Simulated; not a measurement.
# C₃H₄AlF: one molecule under many settings, part 2 of 2

Gaussian basis; the settings change from run to run.

### Step 9. revPBE/6-31G

File in.yaml:

```yaml
crystal:
  periodic: [false, false, false]
  atoms:
    - {symbol: C, position_ang: [0.214806, 2.769921, 0.344176]}
    - {symbol: C, position_ang: [0.305467, 1.631252, -0.055038]}
    - {symbol: Al, position_ang: [0.406602, -0.178290, -0.626566]}
    - {symbol: C, position_ang: [-0.438443, -1.662206, 0.274072]}
    - {symbol: F, position_ang: [1.286180, -0.460275, -1.993427]}
    - {symbol: H, position_ang: [0.139173, 3.776163, 0.690374]}
    - {symbol: H, position_ang: [-1.159584, -2.156883, -0.383642]}
    - {symbol: H, position_ang: [0.298932, -2.419758, 0.555669]}
    - {symbol: H, position_ang: [-0.964633, -1.346123, 1.177281]}
basis:
  gaussian: {orbitals: 6-31G}
hamiltonian: {xc: {name: revPBE}}
output: {forces: true}
```

Started as:

```sh
$ dft run in.yaml --threads 2 --pin off --events-out ev --progress --plain --max-ram 32768MiB --backend cpu
```

Log:

```text
Functional definition: revPBE
  name "revPBE"
  cite "Zhang & Yang, Phys. Rev. Lett. 80, 890 (1998) doi:10.1103/PhysRevLett.80.890"
  cite "Perdew, Burke & Ernzerhof, Phys. Rev. Lett. 77, 3865 (1996) doi:10.1103/PhysRevLett.77.3865"
  parameter kappa = 1.245
  parameter beta = 0.06672455060314922
  exchange = pbe_x(kappa = kappa, mu = beta*pi^2/3)
  correlation = pbe_c(beta = beta)
725 factors; integrals over basis functions are off by at most 2.1e-4 eV
mean field evaluation 1: about -12473.3930 eV, gradient 7.0e1 eV
mean field evaluation 2: about -12457.8672 eV, gradient 1.1e2 eV
mean field evaluation 4: about -12485.0478 eV, gradient 7.3e0 eV
mean field evaluation 8: about -12485.1650 eV, gradient 9.2e-1 eV
mean field evaluation 16: about -12485.1674 eV, gradient 2.2e-5 eV
mean field -12485.16735673 eV, -458.8214376094 hartree, gradient 2.2e-5 eV, S^2 0.000000; 0 other end points of the search recorded, 0 dependent functions left out
the calculation of the forces begins
reference -12485.16741164 eV, -458.8214396273 hartree; 22, 22 occupied and 35, 35 virtual orbitals, 725 factors
Total energy: -12485.16741164 eV, -458.8214396273 hartree
Atom 0 at     0.214806     2.769921     0.344176 Å, force    -0.158192     2.351714     0.782155 eV/Å
Atom 1 at     0.305467     1.631252    -0.055038 Å, force     0.128136    -2.093664    -0.678050 eV/Å
Atom 2 at     0.406602    -0.178290    -0.626566 Å, force    -1.011299     0.458996     1.609922 eV/Å
Atom 3 at    -0.438443    -1.662206     0.274072 Å, force    -0.083831    -0.192640     0.072862 eV/Å
Atom 4 at     1.286180    -0.460275    -1.993427 Å, force     1.344161    -0.465288    -2.098009 eV/Å
Atom 5 at     0.139173     3.776163     0.690374 Å, force    -0.023621     0.289948     0.102379 eV/Å
Atom 6 at    -1.159584    -2.156883    -0.383642 Å, force    -0.277994    -0.190688    -0.225818 eV/Å
Atom 7 at     0.298932    -2.419758     0.555669 Å, force     0.259954    -0.285410     0.121632 eV/Å
Atom 8 at    -0.964633    -1.346123     1.177281 Å, force    -0.177316     0.127030     0.312928 eV/Å
Dipole moment:    -0.259423     0.056895     0.395687 e Å
```

It took 1.5 s on 2 threads, shared host.

Largest force 2.535 eV/Å, dipole 2.29 D.

### Step 10. wB97M-V/STO-3G

in.yaml: that of step 9 with these lines changed.

```diff
@@ -13,4 +13,4 @@
 basis:
-  gaussian: {orbitals: 6-31G}
-hamiltonian: {xc: {name: revPBE}}
+  gaussian: {orbitals: STO-3G}
+hamiltonian: {xc: {name: wB97M-V}}
 output: {forces: true}
```

Same command.

Log:

```text
Functional definition: wB97M-V
  name "wB97M-V"
  cite "Mardirossian & Head-Gordon, J. Chem. Phys. 144, 214110 (2016) doi:10.1063/1.4952647"
  cite "Becke, J. Chem. Phys. 107, 8554 (1997) doi:10.1063/1.475007"
  cite "Vydrov & Van Voorhis, J. Chem. Phys. 133, 244103 (2010) doi:10.1063/1.3521275"
  # Of w^i u^j: cxij and so on, Table III.
  parameter omega = 0.3/bohr
  parameter cx = 0.15
  parameter cx01 = 1.007
  parameter cx10 = 0.259
  parameter css00 = 0.443
  parameter css04 = -1.437
  parameter css10 = -4.535
  parameter css20 = -3.390
  parameter css43 = 4.278
  parameter cos00 = 1.000
  parameter cos10 = 1.358
  parameter cos20 = 2.924
  parameter cos21 = -8.812
  parameter cos60 = -1.390
  parameter cos61 = 9.142
  parameter b = 6.0
  parameter c = 0.01
  gx(w, u) = 1 - cx + cx01*u + cx10*w
  gss(w, u) = css00 + css04*u^4 + css10*w + css20*w^2 + css43*w^4*u^3
  gos(w, u) = cos00 + cos10*w + (cos20 + cos21*u)*w^2 + (cos60 + cos61*u)*w^6
  exchange = spin_sum(e_x_unif_sr(omega)*gx(b97_w, b97_u_x)) + cx*exact_x_sr(omega) + exact_x_lr(omega)
  correlation = spin_sum(e_c_pw_mod_same_spin*gss(b97_w, b97_u_same))
      + integral(e_c_pw_mod_opposite_spin*gos(b97_w_opposite, b97_u_opposite)) + vv10(b, c)
420 factors; integrals over basis functions are off by at most 6.8e-5 eV
162 factors; integrals over basis functions are off by at most 1.6e-6 eV
mean field evaluation 1: about -12330.5911 eV, gradient 2.3e1 eV
mean field evaluation 2: about -12332.0479 eV, gradient 1.7e1 eV
mean field evaluation 4: about -12332.9510 eV, gradient 1.3e0 eV
mean field evaluation 8: about -12332.8506 eV, gradient 2.6e-2 eV
mean field -12332.85064975 eV, -453.2239018721 hartree, gradient 3.8e-5 eV, S^2 0.000000; 0 other end points of the search recorded, 0 dependent functions left out
the calculation of the forces begins
reference -12332.85067667 eV, -453.2239028612 hartree; 22, 22 occupied and 11, 11 virtual orbitals, 420 factors
Total energy: -12332.85067667 eV, -453.2239028612 hartree
Atom 0 at     0.214806     2.769921     0.344176 Å, force     0.117988    -1.212725    -0.456557 eV/Å
Atom 1 at     0.305467     1.631252    -0.055038 Å, force    -0.093262    -0.063272     0.122617 eV/Å
Atom 2 at     0.406602    -0.178290    -0.626566 Å, force     0.294953    -0.085201    -0.456095 eV/Å
Atom 3 at    -0.438443    -1.662206     0.274072 Å, force     0.418567     0.727583    -0.472523 eV/Å
Atom 4 at     1.286180    -0.460275    -1.993427 Å, force    -0.585797     0.211565     0.916705 eV/Å
Atom 5 at     0.139173     3.776163     0.690374 Å, force    -0.036328     0.507559     0.171923 eV/Å
Atom 6 at    -1.159584    -2.156883    -0.383642 Å, force    -0.058535     0.000473     0.050871 eV/Å
Atom 7 at     0.298932    -2.419758     0.555669 Å, force    -0.019594    -0.006378     0.078168 eV/Å
Atom 8 at    -0.964633    -1.346123     1.177281 Å, force    -0.037990    -0.079602     0.044891 eV/Å
Dipole moment:    -0.032718    -0.137614     0.016510 e Å
```

Run time: 3.3 s. Hardware: 2 threads, shared host.

Largest force 1.301 eV/Å, dipole 0.68 D.

### Step 11. All runs side by side

| level | charge | multiplicity | geometry | functions | energy (eV) | time |
| --- | --- | --- | --- | --- | --- | --- |
| revPBE/aug-cc-pVDZ | 0 | 1 | shaken | 155 | -12481.219 | 3.5 s |
| B3LYP5/6-31G | 0 | 1 | relaxed | 57 | -12484.624 | 4.9 s |
| PBE0-DH/cc-pVTZ | 0 | 1 | relaxed | 210 | -12482.932 | 8 s |
| B3LYP5/cc-pVTZ | 0 | 1 | shaken | 210 | -12485.198 | 5.5 s |
| BCCD(T)/6-31G | 1 | 2 | relaxed | 57 | -12443.950 | 38 s |
| SPW92/def2-mTZVPP | 0 | 1 | relaxed | 123 | -12417.110 | 2.4 s |
| SPW92/def2-SVPD | -1 | 2 | shaken | 139 | -12408.125 | 3 s |
| revPBE/6-31G | 0 | 1 | relaxed | 57 | -12485.167 | 1.5 s |
| wB97M-V/STO-3G | 0 | 1 | relaxed | 33 | -12332.851 | 3.3 s |

### Step 12. Results

This closing draws on all 2 parts.

```
                                         quantity                value
                                             runs                    9
                                         quickest  revPBE/6-31G, 1.5 s
                                          slowest  BCCD(T)/6-31G, 38 s
spread of total energies, same state and geometry             152.3 eV
                  dipole, same state and geometry       0.68 to 2.42 D
```

What this shows: BCCD(T)/6-31G took 25 times as long as revPBE/6-31G. The jobs differ in tasks and options as well as level. The totals spread over 152 eV; they can't be compared across methods or bases. At the PBE0-D4/def2-TZVP geometry and in the same state, runs without warnings or point charges leave forces up to 2.53 eV/Å (revPBE/6-31G), against 32.7 eV/Å where the atoms were moved. At that geometry and state the dipole changes by 254 % between the lowest and highest value.
